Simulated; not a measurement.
# Eu2Be: one candidate of a structure search

Where does this trial cell of Eu2Be go when cell and atoms are let free?

Computed with an electronic-structure code (DFT PBE, scalar-relativistic, plane waves, PAW, unless a step's input says otherwise).

## 1. The structure to begin with

Symmetry: P4/mmm, No. 123, tetragonal system. The conventional cell has a = 3.158 Å, b = 3.158 Å, c = 6.016 Å, α = 90.00°, β = 90.00°, γ = 90.00°. Eu (site symmetry 4mm) has 6 Eu at 2.75 to 3.27 Å and 4 Be at 2.77 Å as nearest neighbours. Be (site symmetry 4/mmm) is surrounded by 8 Eu at 2.77 Å and 4 Be at 3.16 Å.

Coordinates:

```cif
data_structure
_symmetry_space_group_name_H-M 'P4/mmm'
_symmetry_Int_Tables_number 123
_cell_length_a 3.1578
_cell_length_b 3.1578
_cell_length_c 6.0164
_cell_angle_alpha 90.000
_cell_angle_beta 90.000
_cell_angle_gamma 90.000
_cell_volume 59.99
loop_
_atom_site_label
_atom_site_type_symbol
_atom_site_symmetry_multiplicity
_atom_site_Wyckoff_symbol
_atom_site_fract_x
_atom_site_fract_y
_atom_site_fract_z
_atom_site_occupancy
Eu1 Eu 2 h 0.50000 0.50000 0.72860 1
Be1 Be 1 a 0.00000 0.00000 0.00000 1
```

A structure generator made this guess: species swapped into a database cell of FeSi2 (P4/mmm, No. 123), with Be on the Fe sites and Eu on the Si sites. Lengths come from tabulated atomic sizes and are only a guess.

## 2. A first look at the guess

The input, input.yaml:

```yaml
crystal:
  lattice:
    - [3.157827, 0.0, 0.0]
    - [0.0, 3.157827, 0.0]
    - [0.0, 0.0, 6.01635724]
  atoms:
    - { symbol: Eu, position: [0.5, 0.5, 0.72860175], spin: 7.0 }
    - { symbol: Eu, position: [0.5, 0.5, 0.27139825], spin: 7.0 }
    - { symbol: Be, position: [0.0, 0.0, 0.0] }
basis:
  ecutwfc: 420
kpoints:
  mp_grid: { grid: [6, 6, 4] }
hamiltonian:
  xc: pbe
scf:
  occupations: { method: gaussian, width: 0.1 }
  lower_state_search: "off"
output:
  forces: true
  stress: true
  eigenvalues: true
  populations: true
magnetization:
  spin_polarized: true
```

Launch:

```console
> dft run input.yaml --threads 1 --pin off --max-ram 2048MiB --backend cpu --events-out ev --progress --plain --runs-dir out
```

What it wrote, cut to the lines that bear on the results:

```text
Warning: RAYON_NUM_THREADS=1 ignored (pool sized by the plan → 1); use --threads N
Eu: projections on atomic orbitals take those of the free atom [Kr 4d10] 4f7 5s2 5p6 5d0 6s2, of charge +0.00 (hamiltonian.pseudopotentials.projection_atoms); the dataset's partial waves leave at most 1.0e-3 of an orbital's norm unspanned inside its sphere
band count auto-derived: 31, from the close of a first SCF at 30 (N_el = 36.0; filled up to band 18; 30 by the electrons, moments and atoms)
[...]
Pseudopotentials: kind: paw
Pseudopotential: Eu, paw, valence charge 17, recommended cutoff 420 eV (normal), Eu.paw
Pseudopotential: Be, paw, valence charge 2, recommended cutoff 420 eV (normal), Be.paw
Functional definition: PBE
[...]
Crystal: 3 atoms, lattice volume = 59.994 Å³
Basis set: ecut = 420 eV, 1205 PW (Γ), exchange–correlation on 48×48×90 points (8 copies of the dense FFT grid, shifted against one another)
Bands: 30, of which v1, the nominal top of the filled ones, is band 18 counted from 1 (17 counted from 0)
Symmetry: 16 space group operations
Space group: P4/mmm (ITA 123), of the structure as read, at distance tolerance 3.9e-5 Å
Magnetic group: BNS 123.339 (UNI 999), of the structure as read, at distance tolerance 3.9e-5 Å
k-points: 30 of 144
[...]
Starting moments: Σ|m| = 14 μB on 2 of 3 sites
[...]
spin=Collinear: Kerker preconditioning applied to the charge; magnetization (m = ρ↑ − ρ↓) channel mixes plain (no charge-response kernel on spin).
[...]
SCF iter   3: F=-17623.616855 eV  HF=-17623.616855 eV  |F-HF|=1.64e-9  |Δ(HF+E_count)|=  3.35e-10  Δρ=2.30e-6 (↑1.42e-6 ↓2.30e-6)  dr2=5.10e-9  dr2_m=1.32e-9  M=14.190 μB ∫|m|=14.199 μB  ethr=3.72e-11  ⟨swp⟩=1.9  Hψ=4771  notcnv=0
[...]
SCF converged after 19 iterations (16 of them on 30 bands)
Magnetization: 14.1903 μB (25.0952 up, 10.9048 down)
Absolute magnetization: 14.1999 μB (∫|ρ↑−ρ↓|, with the PAW one-centre terms)
Spin contamination: 0.0662 ħ² per cell (⟨S²⟩ above its minimum at these occupations)
Per-site moments (μB) at R_I (Å): [(6.657896562913514, 1.1346635797935654), (6.657896562913513, 1.1346635797935654), (0.04938503327247162, 1.1410726519149614)]
Free energy (F): -17623.616855 eV
[...]
E sigma→0 (E₀):  -17623.607822 eV
Entropy (-TS):   -0.018065 eV (-6.022 meV/atom)
Fermi energy:    14.370799 eV
[...]
--- Forces (eV/Å), atoms counted from 1 ---
  atom   1  Eu     0.00000000     0.00000000     0.33476390
  atom   2  Eu     0.00000000     0.00000000    -0.33476390
  atom   3  Be    -0.00000000     0.00000000     0.00000000
[...]
--- Stress (GPa, compression-positive) ---
       13.863230       0.000000       0.000000
        0.000000      13.863230       0.000000
        0.000000       0.000000      20.833029
  P = ⅓ Tr σ = 16.1865 GPa (161.865 kbar)
--- Band table (eV; the first three rows and the last of 60) ---
[...]
--- Löwdin populations: 3 sites ---
  site symbol       q [e]    m [muB]
     0     Eu     17.5590     7.0998
     1     Eu     17.5590     7.0998
     2     Be      0.6034    -0.0144
  spilling = 0.007738 (of n_electrons = 36.000000)
```

Run time: 18 s. Hardware: 1 thread of Arm Neoverse V1, shared host; peak memory 0.36 GiB.

Per atom:

| atom | moment in the atom's sphere (μB) | Löwdin electrons |
| --- | --- | --- |
| Eu1 | 6.66 | 17.56 |
| Eu2 | 6.66 | 17.56 |
| Be3 | 0.05 | 0.60 |

The Löwdin counts miss 0.28 of the 36 electrons, which the atomic orbitals do not span, so they are no charges.

The probe gives pressure 16.2 GPa, largest force 0.33 eV/Å, gap on this mesh none (metal). A guess like this is first relaxed loosely on the coarse mesh.

## 3. A loose first relaxation

Edit input.yaml of step 2 so:

```diff
@@ -25 +25,6 @@
   spin_polarized: true
+relax:
+  adjacent_minimum: "off"
+  f_tol: 0.04
+  max_steps: 70
+  cell: { stress_tol: 0.4 }
```

Launch:

```console
> dft run input.yaml --threads 1 --pin off --max-ram 2048MiB --backend cpu --events-out ev --progress --plain --runs-dir out
```

What it wrote:

```text
Warning: RAYON_NUM_THREADS=1 ignored (pool sized by the plan → 1); use --threads N
Eu: projections on atomic orbitals take those of the free atom [Kr 4d10] 4f7 5s2 5p6 5d0 6s2, of charge +0.00 (hamiltonian.pseudopotentials.projection_atoms); the dataset's partial waves leave at most 1.0e-3 of an orbital's norm unspanned inside its sphere
band count auto-derived: 31, from the close of a first SCF at 30 (N_el = 36.0; filled up to band 18; 30 by the electrons, moments and atoms)
Engine: dft, aarch64-unknown-linux-gnu
[... 4 set-up lines as earlier in the session ...]
  parameter kappa = 0.804
  parameter beta = 0.06672455060314922
  exchange = pbe_x(kappa = kappa, mu = beta*pi^2/3)
  correlation = pbe_c(beta = beta)
Crystal: 3 atoms, lattice volume = 59.994 Å³
Basis set: ecut = 420 eV, 1205 PW (Γ), exchange–correlation on 48×48×90 points (8 copies of the dense FFT grid, shifted against one another)
Bands: 30, of which v1, the nominal top of the filled ones, is band 18 counted from 1 (17 counted from 0)
[... 2 set-up lines as earlier in the session ...]
Magnetic group: BNS 123.339 (UNI 999), of the structure as read, at distance tolerance 3.9e-5 Å
k-points: 30 of 144
Non-local potential: Eu, projectors of the file, l = 0: 3, l = 1: 2, l = 2: 2, l = 3: 3
Non-local potential: Be, projectors of the file, l = 0: 2, l = 1: 2, l = 2: 1
PAW form: soft (Blöchl's): semilocal exchange-correlation on the pseudo side does not see the compensation charge
PAW one-centre angular grid: Eu, 590 points (default); XC on 64 Gauss nodes
PAW one-centre angular grid: Be, 110 points (default); XC on 64 Gauss nodes
Initial density: superposition of atomic densities (chi_scale 0.1, normalization cell)
Starting moments: Σ|m| = 14 μB on 2 of 3 sites
Initial wavefunctions: pseudopotential atomic-orbital guess
Functional: x = pbe(κ = 0.804, μ = 0.2195149727645171), c = pbe(β = 0.06672455060314922)
SCF iter   1: F=—  HF=-17619.044327 eV  |F-HF|=—  |Δ(HF+E_count)|=         —  Δρ=2.88e-1 (↑2.88e-1 ↓2.82e-1)  dr2=1.76e0  dr2_m=4.45e1  M=14.928 μB ∫|m|=14.928 μB  β_m=1.00  ethr=3.10e-3  ⟨swp⟩=6.0  Hψ=7871  notcnv=0
preconditioner: auto → Kerker (q_TF=auto, 2.506 Å⁻¹)  [metal: Δε(μ)=0.010 eV  Ē_g=10.240 eV  σ=0.100 eV  W_gap=0.05  n_scr=16 (ndim 8)  ℏωp=27.1 eV  f_vac=0.000  D(μ)=3.36/eV (n_scr^D=38)]
spin=Collinear: Kerker preconditioning applied to the charge; magnetization (m = ρ↑ − ρ↓) channel mixes plain (no charge-response kernel on spin).
SCF iter   2: F=—  HF=-17605.743154 eV  |F-HF|=—  |Δ(HF+E_count)|=    1.33e1  Δρ=4.44e-2 (↑4.44e-2 ↓3.09e-2)  dr2=1.07e0  dr2_m=6.94e-1  M=14.721 μB ∫|m|=14.724 μB  β_m=1.00  ethr=3.10e-3  ⟨swp⟩=3.0  Hψ=4948  notcnv=0  defer=53
SCF iter   3: F=—  HF=-17612.052009 eV  |F-HF|=—  |Δ(HF+E_count)|=    6.31e0  Δρ=1.05e-1 (↑1.05e-1 ↓1.02e-2)  dr2=5.24e0  dr2_m=1.62e0  M=13.565 μB ∫|m|=13.566 μB  β_m=0.30  ethr=2.96e-3  ⟨swp⟩=3.7  Hψ=4346  notcnv=0  defer=53
SCF iter   4: F=—  HF=-17617.111332 eV  |F-HF|=—  |Δ(HF+E_count)|=    5.06e0  Δρ=1.53e-2 (↑1.53e-2 ↓7.83e-3)  dr2=1.79e-1  dr2_m=2.12e-2  M=14.218 μB ∫|m|=14.220 μB  β_m=0.30  ethr=2.96e-3  ⟨swp⟩=2.5  Hψ=3560  notcnv=0  defer=52
SCF iter   5: F=—  HF=-17620.698970 eV  |F-HF|=—  |Δ(HF+E_count)|=    3.59e0  Δρ=1.50e-2 (↑1.50e-2 ↓6.68e-3)  dr2=1.07e-1  dr2_m=4.19e-2  M=14.405 μB ∫|m|=14.407 μB  β_m=1.00  ethr=4.98e-4  ⟨swp⟩=2.3  Hψ=3337  notcnv=0  defer=52
SCF iter   6: F=—  HF=-17622.025983 eV  |F-HF|=—  |Δ(HF+E_count)|=    1.33e0  Δρ=5.01e-3 (↑5.01e-3 ↓3.56e-3)  dr2=3.42e-2  dr2_m=1.36e-3  M=14.338 μB ∫|m|=14.341 μB  β_m=1.00  ethr=2.97e-4  ⟨swp⟩=2.4  Hψ=3867  notcnv=0  defer=54
SCF iter   7: F=—  HF=-17622.920479 eV  |F-HF|=—  |Δ(HF+E_count)|=   8.94e-1  Δρ=2.20e-3 (↑1.18e-3 ↓2.20e-3)  dr2=2.49e-3  dr2_m=1.05e-3  M=14.269 μB ∫|m|=14.273 μB  β_m=0.30  ethr=9.49e-5  ⟨swp⟩=2.4  Hψ=3563  notcnv=0  defer=54
Mixer restart at iter 7: flushing history
spin-set hold released at iteration 7 (site moments contracting): the magnetisation degrees of freedom join the quasi-Newton model from the next iteration; the mixer history was flushed
SCF iter   8: F=—  HF=-17623.274473 eV  |F-HF|=—  |Δ(HF+E_count)|=   3.54e-1  Δρ=2.74e-3 (↑2.74e-3 ↓2.48e-3)  dr2=2.09e-4  dr2_m=3.71e-3  M=14.238 μB ∫|m|=14.243 μB  β_m=0.60  ethr=6.93e-6  ⟨swp⟩=2.3  Hψ=3389  notcnv=0  defer=54
SCF iter   9: F=—  HF=-17623.620898 eV  |F-HF|=—  |Δ(HF+E_count)|=   3.46e-1  Δρ=8.72e-3 (↑8.72e-3 ↓1.43e-3)  dr2=4.58e-2  dr2_m=8.36e-3  M=14.290 μB ∫|m|=14.296 μB  β_m=0.45  ethr=5.80e-7  ⟨swp⟩=3.6  Hψ=4803  notcnv=0  defer=54
SCF iter  10: F=—  HF=-17623.616822 eV  |F-HF|=—  |Δ(HF+E_count)|=   4.08e-3  Δρ=4.49e-3 (↑4.49e-3 ↓1.27e-3)  dr2=5.88e-3  dr2_m=4.37e-3  M=14.180 μB ∫|m|=14.187 μB  β_m=0.61  ethr=5.80e-7  ⟨swp⟩=3.1  Hψ=4532  notcnv=0  defer=54
SCF iter  11: F=—  HF=-17623.617109 eV  |F-HF|=—  |Δ(HF+E_count)|=   2.87e-4  Δρ=3.03e-3 (↑3.03e-3 ↓5.83e-4)  dr2=3.49e-3  dr2_m=1.66e-3  M=14.179 μB ∫|m|=14.187 μB  β_m=0.81  ethr=5.80e-7  ⟨swp⟩=2.0  Hψ=2809  notcnv=0  defer=54
SCF iter  12: F=—  HF=-17623.616837 eV  |F-HF|=—  |Δ(HF+E_count)|=   2.72e-4  Δρ=9.22e-5 (↑7.79e-5 ↓9.22e-5)  dr2=1.08e-5  dr2_m=2.90e-6  M=14.194 μB ∫|m|=14.202 μB  β_m=0.90  ethr=5.80e-7  ⟨swp⟩=2.0  Hψ=2878  notcnv=0  defer=53
SCF iter  13: F=—  HF=-17623.616854 eV  |F-HF|=—  |Δ(HF+E_count)|=   1.67e-5  Δρ=6.47e-5 (↑6.47e-5 ↓3.73e-5)  dr2=4.46e-6  dr2_m=5.22e-7  M=14.193 μB ∫|m|=14.201 μB  β_m=0.95  ethr=2.99e-8  ⟨swp⟩=2.5  Hψ=2598  notcnv=0  defer=52
SCF iter  14: F=—  HF=-17623.616855 eV  |F-HF|=—  |Δ(HF+E_count)|=   1.01e-6  Δρ=4.57e-5 (↑4.57e-5 ↓2.05e-5)  dr2=1.41e-6  dr2_m=4.22e-7  M=14.191 μB ∫|m|=14.199 μB  β_m=0.98  ethr=1.24e-8  ⟨swp⟩=2.2  Hψ=2370  notcnv=0  defer=52
SCF iter  15: F=—  HF=-17623.616855 eV  |F-HF|=—  |Δ(HF+E_count)|=   1.06e-7  Δρ=2.40e-5 (↑2.40e-5 ↓1.22e-5)  dr2=3.19e-7  dr2_m=1.44e-7  M=14.191 μB ∫|m|=14.199 μB  β_m=0.81  ethr=3.91e-9  ⟨swp⟩=1.5  Hψ=1916  notcnv=0  defer=52
SCF iter  16: F=-17623.616855 eV  HF=-17623.616855 eV  |F-HF|=7.02e-9  |Δ(HF+E_count)|=   8.03e-8  Δρ=4.69e-6 (↑4.69e-6 ↓3.25e-6)  dr2=1.48e-8  dr2_m=6.86e-9  M=14.190 μB ∫|m|=14.199 μB  ethr=2.78e-10  ⟨swp⟩=7.5  Hψ=7651  notcnv=0
SCF 1, on 30 bands, converged in 16 iterations: F = -17623.616855 eV; the run's SCF on all bands comes behind
Bands: 31, of which v1, the nominal top of the filled ones, is band 18 counted from 1 (17 counted from 0)
Initial density: handed on by an earlier stage of this run
Starting moments: Σ|m| = 14 μB on 2 of 3 sites; this step starts from the density that it was given
iter 1 solved again at ethr=1.60e-6 eV; its pass at ethr=3.10e-3 eV (dr2=5.74e-4 eV) is discarded
SCF iter   1: F=—  HF=-17623.616853 eV  |F-HF|=—  |Δ(HF+E_count)|=         —  Δρ=5.10e-6 (↑5.10e-6 ↓3.46e-6)  dr2=1.51e-8  dr2_m=8.37e-9  M=14.190 μB ∫|m|=14.199 μB  β_m=0.30  ethr=1.60e-6  ⟨swp⟩=2.7  Hψ=12473  notcnv=0
eigensolver tolerance schedule: the retry pair's looser diagonalisation over-reported the residual by 37953.93 of it (diagonalisation noise at an unbounded share of the residual, at the tolerance the schedule requests for it); recorded, not acted on — ethr = c·dr2/N_el stays at c = 1.0e-1
preconditioner: auto → Kerker (q_TF=auto, 2.506 Å⁻¹)  [metal: Δε(μ)=0.023 eV  Ē_g=11.163 eV  σ=0.100 eV  W_gap=0.13  n_scr=16 (ndim 8)  ℏωp=27.1 eV  f_vac=0.000  D(μ)=3.61/eV (n_scr^D=38)]
spin=Collinear: Kerker preconditioning applied to the charge; magnetization (m = ρ↑ − ρ↓) channel mixes plain (no charge-response kernel on spin).
SCF iter   2: F=—  HF=-17623.616855 eV  |F-HF|=—  |Δ(HF+E_count)|=   1.58e-6  Δρ=3.85e-6 (↑3.85e-6 ↓2.41e-6)  dr2=1.35e-8  dr2_m=1.98e-9  M=14.190 μB ∫|m|=14.199 μB  β_m=0.26  ethr=4.20e-11  ⟨swp⟩=8.7  Hψ=9403  notcnv=0
SCF iter   3: F=-17623.616855 eV  HF=-17623.616855 eV  |F-HF|=1.67e-9  |Δ(HF+E_count)|=  3.24e-10  Δρ=2.31e-6 (↑1.42e-6 ↓2.31e-6)  dr2=5.13e-9  dr2_m=1.32e-9  M=14.190 μB ∫|m|=14.199 μB  ethr=3.74e-11  ⟨swp⟩=1.9  Hψ=4771  notcnv=0
SCF 2 converged in 3 iterations: F = -17623.616855 eV  dr2 = 5.13e-9
relax step   1: F+E_penalty+E_count = -17623.61685486 eV  Δ(F+E_penalty+E_count) = +0.000e0 eV  max|allowed force component| = 3.348e-1 eV/Å  Δτ_max = 0.0000 Å  P = +16.186 GPa  Ω = 59.994 Å³  (19 SCF iters, dr2 threshold 1.00e-7 eV, accepted)
[... from here on, the SCF cycles and remarks between the steps are left out ...]
relax step   2: F+E_penalty+E_count = -17624.20390320 eV  Δ(F+E_penalty+E_count) = -5.870e-1 eV  max|allowed force component| = 3.861e-1 eV/Å  Δτ_max = 0.0211 Å  P = +8.598 GPa  Ω = 67.405 Å³  energy of the carried Pulay correction = -2.846e-3 eV  (9 SCF iters, dr2 threshold 3.00e-7 eV, accepted)
relax step   3: F+E_penalty+E_count = -17624.60805850 eV  Δ(F+E_penalty+E_count) = -4.042e-1 eV  max|allowed force component| = 2.246e-1 eV/Å  Δτ_max = 0.0802 Å  P = +3.597 GPa  Ω = 77.167 Å³  energy of the carried Pulay correction = -5.885e-3 eV  (10 SCF iters, dr2 threshold 3.00e-7 eV, accepted)
relax step   4: F+E_penalty+E_count = -17624.73814226 eV  Δ(F+E_penalty+E_count) = -1.301e-1 eV  max|allowed force component| = 4.117e-2 eV/Å  Δτ_max = 0.0849 Å  P = +0.273 GPa  Ω = 86.438 Å³  energy of the carried Pulay correction = -8.232e-3 eV  (13 SCF iters, dr2 threshold 3.00e-7 eV, accepted)
relax step   5: F+E_penalty+E_count = -17624.74676540 eV  Δ(F+E_penalty+E_count) = -8.623e-3 eV  max|allowed force component| = 1.798e-2 eV/Å  Δτ_max = 0.0026 Å  P = +0.027 GPa  Ω = 87.014 Å³  energy of the carried Pulay correction = -8.364e-3 eV  (8 SCF iters, dr2 threshold 3.00e-7 eV, accepted)
relax step   6: F+E_penalty+E_count = -17624.74832152 eV  Δ(F+E_penalty+E_count) = -1.556e-3 eV  max|allowed force component| = 7.731e-4 eV/Å  Δτ_max = 0.0006 Å  P = +0.010 GPa  Ω = 86.967 Å³  energy of the carried Pulay correction = -8.353e-3 eV  (7 SCF iters, dr2 threshold 3.00e-7 eV, accepted)
relax step   7: F+E_penalty+E_count = -17624.79157335 eV  Δ(F+E_penalty+E_count) = -4.325e-2 eV  max|allowed force component| = 1.530e-3 eV/Å  Δτ_max = 0.0000 Å  P = +1.042 GPa  Ω = 86.967 Å³  stress off target by 1.56e0 GPa  SCF on the basis re-selected at this cell (its energy is not comparable with the rows above)  (9 SCF iters)
relax step   8: F+E_penalty+E_count = -17624.80831686 eV  Δ(F+E_penalty+E_count) = -1.674e-2 eV  max|allowed force component| = 4.506e-3 eV/Å  Δτ_max = 0.0281 Å  P = -0.013 GPa  Ω = 91.899 Å³  energy of the carried Pulay correction = -1.868e-3 eV  (11 SCF iters, dr2 threshold 3.00e-7 eV, accepted)
relax step   9: F+E_penalty+E_count = -17624.81012696 eV  Δ(F+E_penalty+E_count) = -1.810e-3 eV  max|allowed force component| = 4.557e-3 eV/Å  Δτ_max = 0.0000 Å  P = -0.016 GPa  Ω = 91.899 Å³  stress off target by 2.42e-1 GPa  SCF on the basis re-selected at this cell (its energy is not comparable with the rows above)  (6 SCF iters)
basis re-selected at this cell: Δ(F+E_penalty+E_count) = -1.810e-3 eV, ΔP = -0.003 GPa vs the last step (what re-selecting the basis moved, of the pressure what is left beyond the Pulay correction that the steps carried, after the strain that the cell walked since its last selection, with what the two solves' SCF thresholds leave and, on support functions, any second-order correction that the steps lacked; it is no measure of the basis error at this ecutwfc). The dense FFT grid was sized anew with the basis: this SCF ran on 24×24×50 points, the steps before it on 24×24×48, so part of this shift can come from that change (see relax.cell in the input reference). This SCF's stress stands 2.42e-1 GPa from its target on what of the cell is left free (relax.cell.stress_tol is 4.00e-1 GPa) and its largest allowed force component is 4.56e-3 eV/Å (relax.f_tol is 4.00e-2 eV/Å): within both
SCF converged after 6 iterations
Magnetization: 14.3060 μB (25.1530 up, 10.8470 down)
Absolute magnetization: 14.3265 μB (∫|ρ↑−ρ↓|, with the PAW one-centre terms)
Spin contamination: 0.0421 ħ² per cell (⟨S²⟩ above its minimum at these occupations)
Per-site moments (μB) at R_I (Å): [(6.779551428099533, 1.2547287618621668), (6.7795514280995315, 1.2547287618621665), (0.015666855501744126, 1.2547287618621665)]
Free energy (F): -17624.810127 eV
Harris-Foulkes:  -17624.810127 eV  (|F-HF|=8.51e-10)
Internal energy: -17624.792804 eV  (E = F + TS)
E sigma→0 (E₀):  -17624.801466 eV
Entropy (-TS):   -0.017323 eV (-5.774 meV/atom)
Fermi energy:    8.721954 eV
--- Per-component energies (eV) ---
  E_band       = -89.376587
  E_kinetic    = 723.478886
  E_local      = -4509.504352  (includes V_loc(G=0)·N_el)
  E_nonlocal   = 943.635358
  E_hartree    = 1809.246302
  E_xc         = -374.169148
  E_vxc        = -426.388664  (∫ρ·V_xc dr)
  E_paw        = -12830.743251  (= ΣΔE_a)
  E_vpaw       = -439.088258  (= ΣTr[D̂ρ^β])
  E_aug_tail   = -0.000001  (compensation charges beyond the density's cutoff)
  E_ewald      = -3386.736598
  E_smearing   = -0.017323  (= −TS)
  E_closure    = -0.000000  (closes the sum)
  Σ components = -17624.810127   (vs F -17624.810127, Δ=0.00e0)
--- Forces (eV/Å), atoms counted from 1 ---
  atom   1  Eu     0.00000000     0.00000000    -0.00455744
  atom   2  Eu     0.00000000     0.00000000     0.00455744
  atom   3  Be    -0.00000000     0.00000000     0.00000000
  max |Σ_I F_I| component: 3.94e-31 eV/Å
--- Stress (GPa, compression-positive) ---
       -0.144693       0.000000       0.000000
        0.000000      -0.144693       0.000000
        0.000000       0.000000       0.242404
  P = ⅓ Tr σ = -0.0157 GPa (-0.157 kbar)
--- Band table (eV; the first three rows and the last of 60) ---
  k-point 0 ↑: bands = ["-32.6978", "-32.6613", "-11.8013", "-11.2464", "-11.1909", "-11.1909", "-11.1368", "-11.1368", "3.6278", "6.3226", "7.5664", "8.2243", "8.3162", "8.3162", "8.3206", "8.3281", "8.3289", "8.3383", "8.3383", "8.3593", "8.3593", "8.3790", "8.4114", "8.4611", "8.4611", "8.7517", "8.7972", "9.5074", "10.6873", "10.6873", "14.0200"]
[... 3 lines left out ...]
--- Relaxed structure (7 steps of the walk, 7 accepted, 2 SCFs on fresh bases) ---
  F+E_penalty+E_count = -17624.81012696 eV   max|allowed force component| = 4.557e-3 eV/Å   (the final SCF, on the basis selected at the relaxed cell)
  cell:  # Å, volume = 91.8991 Å³
    - [3.5632946119243414, -7.767752794786736e-34, 0.0]
    - [-2.0196157266445513e-33, 3.5632946119243414, 0.0]
    - [0.0, 0.0, 7.23782062684164]
  atoms:
    - { symbol: Eu, position: [0.49999999999999994, 0.49999999999999994, 0.7645621348783724] }
    - { symbol: Eu, position: [0.49999999999999994, 0.49999999999999994, 0.23543786512162757] }
    - { symbol: Be, position: [1.0891476125594919e-34, -3.9388787154903973e-35, 2.1625088987943896e-19] }
--- Löwdin populations: 3 sites ---
  site symbol       q [e]    m [muB]
     0     Eu     17.4042     7.1493
     1     Eu     17.4042     7.1493
     2     Be      0.8067    -0.0049
  spilling = 0.010693 (of n_electrons = 36.000000)
```

Run time: 99 s. Hardware: 1 thread of Arm Neoverse V1, shared host; peak memory 0.43 GiB.

Relaxation path:

```
step  energy from step 1 (eV/cell)  largest force component (eV/Å)  pressure (GPa)  volume (Å³)
   1                        0.0000                          0.3348           16.19        59.99
   2                       -0.5870                          0.3861            8.60        67.40
   3                       -0.9912                          0.2246            3.60        77.17
   4                       -1.1213                          0.0412            0.27        86.44
   5                       -1.1299                          0.0180            0.03        87.01
   6                       -1.1315                          0.0008            0.01        86.97
   7                       -1.1747                          0.0015            1.04        86.97
   8                       -1.1915                          0.0045           -0.01        91.90
   9                       -1.1933                          0.0046           -0.02        91.90
```

Step 1 is the start. Steps 7, 9 each repeat the geometry before them on a plane-wave basis chosen anew, so the energy can jump there without any move.

|  | before | after | change |
| --- | --- | --- | --- |
| a (Å) | 3.158 | 3.563 | +12.8 % |
| b (Å) | 3.158 | 3.563 | +12.8 % |
| c (Å) | 6.016 | 7.238 | +20.3 % |
| volume (Å³/atom) | 20.00 | 30.63 | +53.2 % |
| shortest distance (Å) | 2.751 | 3.042 | +10.6 % |
| space group (0.01 Å) | P4/mmm | P4/mmm | same |

The run keeps the 16 symmetry operations of the start, so it could not have lowered the symmetry.

Per atom:

| atom | moment in the atom's sphere (μB) | Löwdin electrons |
| --- | --- | --- |
| Eu1 | 6.78 | 17.40 |
| Eu2 | 6.78 | 17.40 |
| Be3 | 0.02 | 0.81 |

The Löwdin counts miss 0.38 of the 36 electrons, which the atomic orbitals do not span, so they are no charges.

(Continued in part 2 of 2.)
